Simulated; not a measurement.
# InH₃ (singlet): correlated methods under varied settings

What do other methods and options give for InH₃ (singlet) at this geometry, and how long do they take?

The runs use an electronic-structure code, Gaussian basis; the settings change from run to run.

21 further runs of the same task are left out: 7 for a known fault of the program, 6 that didn't finish, 8 set aside as unsound or not needed.

### Step 1. What is computed

The geometry is a PBE0/def2-TZVP stationary point (not a proven minimum) of the parent state, kept for this charge and spin. No spin-orbit coupling is included. Elements past krypton take def2 core potentials.

4 atoms, charge 0, spin multiplicity 1.

Atoms are counted from 1 here; the program's logs count them from 0.

Bond lengths: In1–H2 1.760 Å, H3–H4 0.769 Å.

Geometry (Å):

```xyz
4
H3In
In    0.00000    0.01703   -0.03846
H     0.00000   -1.72632   -0.27663
H     0.38455   -0.10704    2.32875
H    -0.38455   -0.10704    2.32875
```

### Step 2. MRCISD+Q(2,4)/def2-SVP

in.yaml reads:

```yaml
crystal:
  periodic: [false, false, false]
  atoms:
    - {symbol: In, position_ang: [0.000000, 0.017034, -0.038458]}
    - {symbol: H, position_ang: [0.000000, -1.726316, -0.276632]}
    - {symbol: H, position_ang: [0.384545, -0.107040, 2.328746]}
    - {symbol: H, position_ang: [-0.384545, -0.107040, 2.328746]}
basis:
  gaussian: {orbitals: def2-SVP}
correlation: {method: fic_mrcisd_q, electrons: outside_noble_gas, active_space: {window: {electrons: 2, orbitals: 4}, states: [{multiplicity: 1, weights: [1, 1]}], root: 1}}
```

The run is started by

```
$ dft run in.yaml --threads 1 --pin off --events-out ev --progress --plain --max-ram 2393MiB
```

The program printed:

```text
Functional definition: HF
  name "HF"
  cite "Fock, Z. Phys. 61, 126 (1930) doi:10.1007/BF01340294"
  parent pbe
[...]
875 factors; integrals over basis functions are off by at most 2.3e-7 eV
[...]
mean field -5194.19026926 eV, -190.8829716468 hartree, gradient 6.4e-6 eV, S^2 0.000000; 0 other end points of the search recorded, 0 dependent functions left out; unrestricted orbitals would lower it
reference -5194.19026926 eV, -190.8829716468 hartree; 12, 12 occupied and 29, 29 virtual orbitals, 875 factors
state -5194.54459265 eV, -190.8959927910 hartree
state -5191.69348360 eV, -190.7912164661 hartree
contracted CI cycle   1: correlation 0.00000000 eV, 0.0000000000 hartree, residual 1.12e1 eV
contracted CI cycle   2: correlation -2.20315471 eV, -0.0809644424 hartree, residual 1.99e0 eV
contracted CI cycle   3: correlation -2.28444588 eV, -0.0839518375 hartree, residual 5.72e-1 eV
contracted CI cycle   4: correlation -2.29236103 eV, -0.0842427140 hartree, residual 1.89e-1 eV
contracted CI cycle   5: correlation -2.29323401 eV, -0.0842747954 hartree, residual 5.63e-2 eV
contracted CI cycle   6: correlation -2.29331125 eV, -0.0842776341 hartree, residual 1.75e-2 eV
contracted CI cycle   7: correlation -2.29331817 eV, -0.0842778884 hartree, residual 4.65e-3 eV
contracted CI cycle   8: correlation -2.29331864 eV, -0.0842779056 hartree, residual 1.29e-3 eV
contracted CI cycle   9: correlation -2.29331868 eV, -0.0842779070 hartree, residual 3.94e-4 eV
state -5194.54459265 eV, -190.8959927910 hartree; corrected -5196.97793181 eV, -190.9854163560 hartree
contracted CI cycle   1: correlation 0.00000000 eV, 0.0000000000 hartree, residual 1.11e1 eV
contracted CI cycle   2: correlation -2.43066160 eV, -0.0893251663 hartree, residual 2.22e0 eV
contracted CI cycle   3: correlation -2.56188304 eV, -0.0941474653 hartree, residual 7.15e-1 eV
contracted CI cycle   4: correlation -2.57840381 eV, -0.0947545924 hartree, residual 2.77e-1 eV
contracted CI cycle   5: correlation -2.58053675 eV, -0.0948329764 hartree, residual 8.25e-2 eV
contracted CI cycle   6: correlation -2.58073135 eV, -0.0948401277 hartree, residual 2.60e-2 eV
contracted CI cycle   7: correlation -2.58074824 eV, -0.0948407487 hartree, residual 7.35e-3 eV
contracted CI cycle   8: correlation -2.58074972 eV, -0.0948408028 hartree, residual 2.14e-3 eV
contracted CI cycle   9: correlation -2.58074984 eV, -0.0948408073 hartree, residual 6.31e-4 eV
contracted CI cycle  10: correlation -2.58074985 eV, -0.0948408078 hartree, residual 2.55e-4 eV
state -5191.69348360 eV, -190.7912164661 hartree; corrected -5194.52962677 eV, -190.8954428052 hartree
Total energy: -5194.52962677 eV, -190.8954428052 hartree
```

Run time: 1.4 s. Hardware: 1 thread of Arm Neoverse V2, shared host.

From the report: 10 determinants; active occupations (of the averaged states) 1.47, 0.51, 0.01, 0.01.

### Step 3. CCSD(T) on RHF/def2-mTZVP

in.yaml reads:

```yaml
crystal:
  periodic: [false, false, false]
  atoms:
    - {symbol: In, position_ang: [0.000000, 0.017034, -0.038458]}
    - {symbol: H, position_ang: [0.000000, -1.726316, -0.276632]}
    - {symbol: H, position_ang: [0.384545, -0.107040, 2.328746]}
    - {symbol: H, position_ang: [-0.384545, -0.107040, 2.328746]}
basis:
  gaussian: {orbitals: def2-mTZVP, fitting: {mean_field: def2-universal-jkfit}}
magnetization: {spin_polarized: false}
correlation: {method: ccsd_t, electrons: all}
```

Launched as before.

The program printed, cut to the lines that bear on the results:

```text
Functional definition: HF
  name "HF"
  cite "Fock, Z. Phys. 61, 126 (1930) doi:10.1007/BF01340294"
  parent pbe
[...]
272 factors; integrals over basis functions are off by at most 7.5e-1 eV
[...]
mean field -5194.19407674 eV, -190.8831115691 hartree, gradient 6.0e-7 eV, S^2 0.000000; 0 other end points of the search recorded, 0 dependent functions left out; unrestricted orbitals would lower it
reference -5194.19407674 eV, -190.8831115691 hartree; 12, 12 occupied and 33, 33 virtual orbitals, 272 factors
second order -4.24860264 eV of doubles, -0.00000000 eV of singles
cycle   1  -4.55499239 eV  change   -3.1e-1 eV  update   7.6e-2
[...]
cycle   9  -4.86945634 eV  change    9.3e-6 eV  update   1.8e-5
perturbative correction -0.12897440 eV, -0.0047397217 hartree
Total energy: -5199.19250748 eV, -191.0668005107 hartree
```

Run time: 0.51 s. Hardware: 1 thread of Arm Neoverse V2, shared host.

From the report: correlation -4.9984 eV; T1 0.009; largest double amplitude 0.07.

### Step 4. CCSD on RHF/def2-mTZVP

Edit in.yaml of step 3 so:

```diff
@@ -8,4 +8,4 @@
 basis:
-  gaussian: {orbitals: def2-mTZVP, fitting: {mean_field: def2-universal-jkfit}}
+  gaussian: {orbitals: def2-mTZVP, point_charges: [{charge: 1.00, position_ang: [4.218, -0.724, -0.243]}]}
 magnetization: {spin_polarized: false}
-correlation: {method: ccsd_t, electrons: all}
+correlation: {method: ccsd, electrons: valence}
```

The command is unchanged.

The program printed, cut to the lines that bear on the results:

```text
Functional definition: HF
  name "HF"
  cite "Fock, Z. Phys. 61, 126 (1930) doi:10.1007/BF01340294"
  parent pbe
[...]
546 factors; integrals over basis functions are off by at most 1.4e-3 eV
[...]
mean field -5194.19511509 eV, -190.8831497275 hartree, gradient 5.4e-6 eV, S^2 0.000000; 0 other end points of the search recorded, 0 dependent functions left out; unrestricted orbitals would lower it
[...]
4 core orbitals not correlated: weight in the atoms' cores, before any rotation towards them, 1.000 or more for the frozen orbitals, at most 0.000 for the correlated occupied ones
reference -5194.19511509 eV, -190.8831497275 hartree; 8, 8 occupied and 33, 33 virtual orbitals, 546 factors
second order -3.31739918 eV of doubles, -0.00000000 eV of singles
cycle   1  -3.71532988 eV  change   -4.0e-1 eV  update   7.4e-2
[...]
cycle  11  -4.00828255 eV  change    2.7e-6 eV  update   1.1e-5
Total energy: -5198.20339764 eV, -191.0304513944 hartree
```

Wall time 0.63 s (1 thread of Arm Neoverse V2, shared host).

From the report: correlation -4.0083 eV; T1 0.011; largest double amplitude 0.07.

### Step 5. CCSD(T)/def2-TZVP

Edit in.yaml of step 4 so:

```diff
@@ -8,4 +8,5 @@
 basis:
-  gaussian: {orbitals: def2-mTZVP, point_charges: [{charge: 1.00, position_ang: [4.218, -0.724, -0.243]}]}
+  gaussian: {orbitals: def2-TZVP}
 magnetization: {spin_polarized: false}
-correlation: {method: ccsd, electrons: valence}
+hamiltonian: {xc: {name: PBE0}}
+correlation: {method: ccsd_t, electrons: outside_noble_gas, diis_vectors: 4}
```

The command is unchanged.

The program printed, cut to the lines that bear on the results:

```text
Functional definition: PBE0
  name "PBE0"
  cite "Adamo & Barone, J. Chem. Phys. 110, 6158 (1999) doi:10.1063/1.478522"
  cite "Perdew, Burke & Ernzerhof, Phys. Rev. Lett. 77, 3865 (1996) doi:10.1103/PhysRevLett.77.3865"
  parent pbe
[...]
639 factors; integrals over basis functions are off by at most 8.8e-4 eV
[...]
mean field -5221.03041662 eV, -191.8693288691 hartree, gradient 1.5e-6 eV, S^2 0.000000; 0 other end points of the search recorded, 0 dependent functions left out
9 core orbitals not correlated: weight in the atoms' cores, before any rotation towards them, 0.995 or more for the frozen orbitals, at most 0.003 for the correlated occupied ones
reference -5194.15680871 eV, -190.8817419942 hartree; 3, 3 occupied and 56, 56 virtual orbitals, 639 factors
second order -2.31944491 eV of doubles, -0.12285306 eV of singles
cycle   1  -2.87565833 eV  change   -4.4e-1 eV  update   6.0e-2
[...]
cycle  10  -3.08160074 eV  change   -1.3e-8 eV  update   3.4e-6
perturbative correction -0.04331398 eV, -0.0015917593 hartree
Total energy: -5197.28172343 eV, -190.9965804920 hartree
```

Run time: 1.5 s. Hardware: 1 thread of Arm Neoverse V2, shared host.

From the report: correlation -3.1249 eV; T1 0.022; largest double amplitude 0.07. The orbitals are Kohn-Sham ones, so correlation energy and T1 don't compare with those on Hartree-Fock orbitals.

### Step 6. CCSD(T) on RHF/def2-SVP

Edit in.yaml of step 5 so:

```diff
@@ -8,5 +8,5 @@
 basis:
-  gaussian: {orbitals: def2-TZVP}
+  gaussian: {orbitals: def2-SVP}
 magnetization: {spin_polarized: false}
-hamiltonian: {xc: {name: PBE0}}
-correlation: {method: ccsd_t, electrons: outside_noble_gas, diis_vectors: 4}
+correlation: {method: ccsd_t, electrons: outside_noble_gas}
+scf: {lower_state_search: off}
```

Same command.

The program printed, cut to the lines that bear on the results:

```text
Functional definition: HF
  name "HF"
  cite "Fock, Z. Phys. 61, 126 (1930) doi:10.1007/BF01340294"
  parent pbe
[...]
494 factors; integrals over basis functions are off by at most 5.5e-4 eV
[...]
mean field -5194.19021344 eV, -190.8829695953 hartree, gradient 5.1e-6 eV, S^2 0.000000; 0 other end points of the search recorded, 0 dependent functions left out
9 core orbitals not correlated: weight in the atoms' cores, before any rotation towards them, 0.996 or more for the frozen orbitals, at most 0.002 for the correlated occupied ones
reference -5194.19021344 eV, -190.8829695953 hartree; 3, 3 occupied and 29, 29 virtual orbitals, 494 factors
second order -2.01625525 eV of doubles, -0.00000000 eV of singles
cycle   1  -2.49254658 eV  change   -4.8e-1 eV  update   6.4e-2
[...]
cycle  10  -2.72099377 eV  change   -5.0e-6 eV  update   4.1e-6
perturbative correction -0.02850441 eV, -0.0010475176 hartree
Total energy: -5196.93971161 eV, -190.9840117896 hartree
Checks for a lower state left out: stability, starts, cluster_reference, orbital_swaps, neighbouring_geometries, increment
```

It took 0.33 s on 1 thread of Arm Neoverse V2, shared host.

From the report: correlation -2.7495 eV; T1 0.011; largest double amplitude 0.09.

### Step 7. HF/def2-SVP

Edit in.yaml of step 6 so:

```diff
@@ -8,5 +8,5 @@
 basis:
-  gaussian: {orbitals: def2-SVP}
+  gaussian: {orbitals: def2-SVP, point_charges: [{charge: 1.00, position_ang: [3.168, 0.276, -0.510]}]}
 magnetization: {spin_polarized: false}
-correlation: {method: ccsd_t, electrons: outside_noble_gas}
-scf: {lower_state_search: off}
+hamiltonian: {xc: hf}
+output: {forces: true, orbitals: {seedname: orbitals}}
```

Same command.

The program printed, cut to the lines that bear on the results:

```text
Functional definition: HF
  name "HF"
  cite "Fock, Z. Phys. 61, 126 (1930) doi:10.1007/BF01340294"
  parent pbe
[...]
494 factors; integrals over basis functions are off by at most 5.5e-4 eV
[...]
mean field -5194.58648681 eV, -190.8975323730 hartree, gradient 3.7e-5 eV, S^2 0.000000; 0 other end points of the search recorded, 0 dependent functions left out
[...]
reference -5194.58648681 eV, -190.8975323730 hartree; 12, 12 occupied and 29, 29 virtual orbitals, 494 factors
Total energy: -5194.58648681 eV, -190.8975323730 hartree
Atom 0 at     0.000000     0.017034    -0.038458 Å, force     1.390421     0.395802    -1.005003 eV/Å
Atom 1 at     0.000000    -1.726316    -0.276632 Å, force    -0.560341    -0.448020     0.229176 eV/Å
Atom 2 at     0.384545    -0.107040     2.328746 Å, force    -0.936899    -0.061488     0.305118 eV/Å
Atom 3 at    -0.384545    -0.107040     2.328746 Å, force     0.757928    -0.139024     0.448049 eV/Å
Dipole moment:    -0.829438    -0.063937     0.435608 e Å
```

Wall time 0.36 s (1 thread of Arm Neoverse V2, shared host).

### Step 8. BCCD(T) on RHF/def2-TZVP

Edit in.yaml of step 7 so:

```diff
@@ -8,5 +8,5 @@
 basis:
-  gaussian: {orbitals: def2-SVP, point_charges: [{charge: 1.00, position_ang: [3.168, 0.276, -0.510]}]}
+  gaussian: {orbitals: def2-TZVP}
 magnetization: {spin_polarized: false}
-hamiltonian: {xc: hf}
-output: {forces: true, orbitals: {seedname: orbitals}}
+correlation: {method: bccd_t, electrons: outside_noble_gas}
+accuracy: high
```

The command is unchanged.

The program printed, cut to the lines that bear on the results:

```text
Functional definition: HF
  name "HF"
  cite "Fock, Z. Phys. 61, 126 (1930) doi:10.1007/BF01340294"
  parent pbe
[...]
1317 factors; integrals over basis functions are off by at most 3.3e-9 eV
[...]
mean field -5194.44091723 eV, -190.8921827895 hartree, gradient 3.0e-8 eV, S^2 0.000000; 0 other end points of the search recorded, 0 dependent functions left out; unrestricted orbitals would lower it
9 core orbitals not correlated: weight in the atoms' cores, before any rotation towards them, 0.996 or more for the frozen orbitals, at most 0.002 for the correlated occupied ones
reference -5194.44091723 eV, -190.8921827895 hartree; 3, 3 occupied and 56, 56 virtual orbitals, 1317 factors
second order -2.25365484 eV of doubles, -0.00000000 eV of singles
cycle   1  -2.71335086 eV  change   -4.6e-1 eV  update   6.2e-2
[...]
cycle  22  -2.92722280 eV  change   2.8e-10 eV  update  3.6e-10
perturbative correction -0.04124404 eV, -0.0015156906 hartree
Total energy: -5197.40938407 eV, -191.0012719340 hartree
```

Wall time 2.6 s (1 thread of Arm Neoverse V2, shared host); peak memory 0.26 GiB.

From the report: correlation -2.9685 eV; largest double amplitude 0.07.

### Step 9. BCCD(T)/def2-SVP

Edit in.yaml of step 8 so:

```diff
@@ -8,5 +8,6 @@
 basis:
-  gaussian: {orbitals: def2-TZVP}
+  gaussian: {orbitals: def2-SVP, fitting: {mean_field: def2-universal-jkfit}}
 magnetization: {spin_polarized: false}
-correlation: {method: bccd_t, electrons: outside_noble_gas}
-accuracy: high
+hamiltonian: {xc: {name: PBE0}}
+correlation: {method: bccd_t, electrons: all}
+scf: {omitted_lower_state_checks: [cluster_reference]}
```

The command is unchanged.

The program printed, cut to the lines that bear on the results:

```text
Functional definition: PBE0
  name "PBE0"
  cite "Adamo & Barone, J. Chem. Phys. 110, 6158 (1999) doi:10.1063/1.478522"
  cite "Perdew, Burke & Ernzerhof, Phys. Rev. Lett. 77, 3865 (1996) doi:10.1103/PhysRevLett.77.3865"
  parent pbe
[...]
272 factors; integrals over basis functions are off by at most 4.1e-1 eV
[...]
mean field -5220.73072338 eV, -191.8583153458 hartree, gradient 1.1e-6 eV, S^2 0.000000; 0 other end points of the search recorded, 0 dependent functions left out
reference -5193.93971939 eV, -190.8737641090 hartree; 12, 12 occupied and 29, 29 virtual orbitals, 272 factors
second order -3.37349170 eV of doubles, -0.18864328 eV of singles
cycle   1  -3.91976157 eV  change   -3.6e-1 eV  update   7.0e-2
[...]
cycle   9  -4.16298012 eV  change    7.4e-6 eV  update   8.6e-6
perturbative correction -0.09951690 eV, -0.0036571785 hartree
Total energy: -5198.20221641 eV, -191.0304079852 hartree
Checks for a lower state left out: cluster_reference
```

Wall time 0.99 s (1 thread of Arm Neoverse V2, shared host).

From the report: correlation -4.2625 eV; largest double amplitude 0.08.

### Step 10. NEVPT2(4,3)/def2-SVP

in.yaml reads:

```yaml
crystal:
  periodic: [false, false, false]
  atoms:
    - {symbol: In, position_ang: [0.000000, 0.017034, -0.038458]}
    - {symbol: H, position_ang: [0.000000, -1.726316, -0.276632]}
    - {symbol: H, position_ang: [0.384545, -0.107040, 2.328746]}
    - {symbol: H, position_ang: [-0.384545, -0.107040, 2.328746]}
basis:
  gaussian: {orbitals: def2-SVP}
correlation: {method: sc_nevpt2, electrons: all, active_space: {window: {electrons: 4, orbitals: 3}}}
output: {forces: true}
```

The command is unchanged.

The program printed, cut to the lines that bear on the results:

```text
Functional definition: HF
  name "HF"
  cite "Fock, Z. Phys. 61, 126 (1930) doi:10.1007/BF01340294"
  parent pbe
[...]
494 factors; integrals over basis functions are off by at most 5.5e-4 eV
[...]
mean field -5194.19021344 eV, -190.8829695953 hartree, gradient 5.1e-6 eV, S^2 0.000000; 0 other end points of the search recorded, 0 dependent functions left out; unrestricted orbitals would lower it
reference -5194.19021344 eV, -190.8829695953 hartree; 12, 12 occupied and 29, 29 virtual orbitals, 494 factors
state -5194.70614584 eV, -190.9019297614 hartree
state -5194.70614584 eV, -190.9019297614 hartree; corrected -5197.33162391 eV, -190.9984143007 hartree
state -5194.59409082 eV, -190.8978118152 hartree
state -5194.59409082 eV, -190.8978118152 hartree; corrected -5197.31799477 eV, -190.9979134391 hartree
state -5194.70614584 eV, -190.9019297614 hartree; corrected -5197.33162391 eV, -190.9984143007 hartree
state -5194.58344154 eV, -190.8974204614 hartree
state -5194.58344154 eV, -190.8974204614 hartree; corrected -5197.34337805 eV, -190.9988462574 hartree
state -5194.58344154 eV, -190.8974204614 hartree; corrected -5197.34337805 eV, -190.9988462574 hartree
the orbitals are reached from a further start. From the first start the search ends at -5194.70614103 eV, -190.9019295844 hartree
WARN: 1 active orbitals are nearly empty or full. The corrections depend on them more than the energy does, and are more stable in an active space without them
[...]
WARN: the results are in doubt because another end's mean lies 0.123 eV lower, and its corrected mean 0.012 eV higher
Total energy: -5197.34337805 eV, -190.9988462574 hartree
Atom 0 at     0.000000     0.017034    -0.038458 Å, force    -0.000000     1.002931    -1.016729 eV/Å
Atom 1 at     0.000000    -1.726316    -0.276632 Å, force    -0.000000    -0.745299     0.189102 eV/Å
Atom 2 at     0.384545    -0.107040     2.328746 Å, force    -0.600080    -0.128816     0.413813 eV/Å
Atom 3 at    -0.384545    -0.107040     2.328746 Å, force     0.600080    -0.128816     0.413813 eV/Å
Dipole moment:     0.000000    -0.032716     0.299846 e Å
In doubt: another end's mean lies 0.123 eV lower, and its corrected mean 0.012 eV higher
```

Run time: 1.5 s. Hardware: 1 thread of Arm Neoverse V2, shared host.

From the report: 5 determinants; active occupations 2.00, 1.93, 0.07. Mind the lines of doubt at the end of the log.

### Step 11. The runs in one table

Where basis and cores are those of an earlier FCI/def2-SVP run (-5196.9492 eV), and the state is the same kind, the miss against it is given. † marks a result that the program doubts.

| level | correlated | functions | energy (eV) | from FCI (meV) | time |
| --- | --- | --- | --- | --- | --- |
| MRCISD+Q(2,4)/def2-SVP (excited root 1 of an average) | outside noble gas | 41 | -5194.5296 |  | 1.4 s |
| CCSD(T) on RHF/def2-mTZVP | all | 45 | -5199.1925 |  | 0.51 s |
| CCSD on RHF/def2-mTZVP (beside a point charge) | valence | 45 | -5198.2034 |  | 0.63 s |
| CCSD(T)/def2-TZVP (on PBE0 orbitals) | outside noble gas | 68 | -5197.2817 |  | 1.5 s |
| CCSD(T) on RHF/def2-SVP | outside noble gas | 41 | -5196.9397 | 9.5 | 0.33 s |
| HF/def2-SVP (beside a point charge) |  | 41 | -5194.5865 |  | 0.36 s |
| BCCD(T) on RHF/def2-TZVP | outside noble gas | 68 | -5197.4094 |  | 2.6 s |
| BCCD(T)/def2-SVP (on PBE0 orbitals) | all | 41 | -5198.2022 |  | 0.99 s |
| NEVPT2(4,3)/def2-SVP † | all | 41 | -5197.3434 |  | 1.5 s |

### Step 12. What came out

```
quantity                            value
    runs                                9
quickest  CCSD(T) on RHF/def2-SVP, 0.33 s
 slowest  BCCD(T) on RHF/def2-TZVP, 2.6 s
```

**Reading.** Total energies in different bases, with other cores or another treatment of relativity can't be set against each other. BCCD(T) on RHF/def2-TZVP took 8 times as long as CCSD(T) on RHF/def2-SVP; the jobs differ in more than the method.
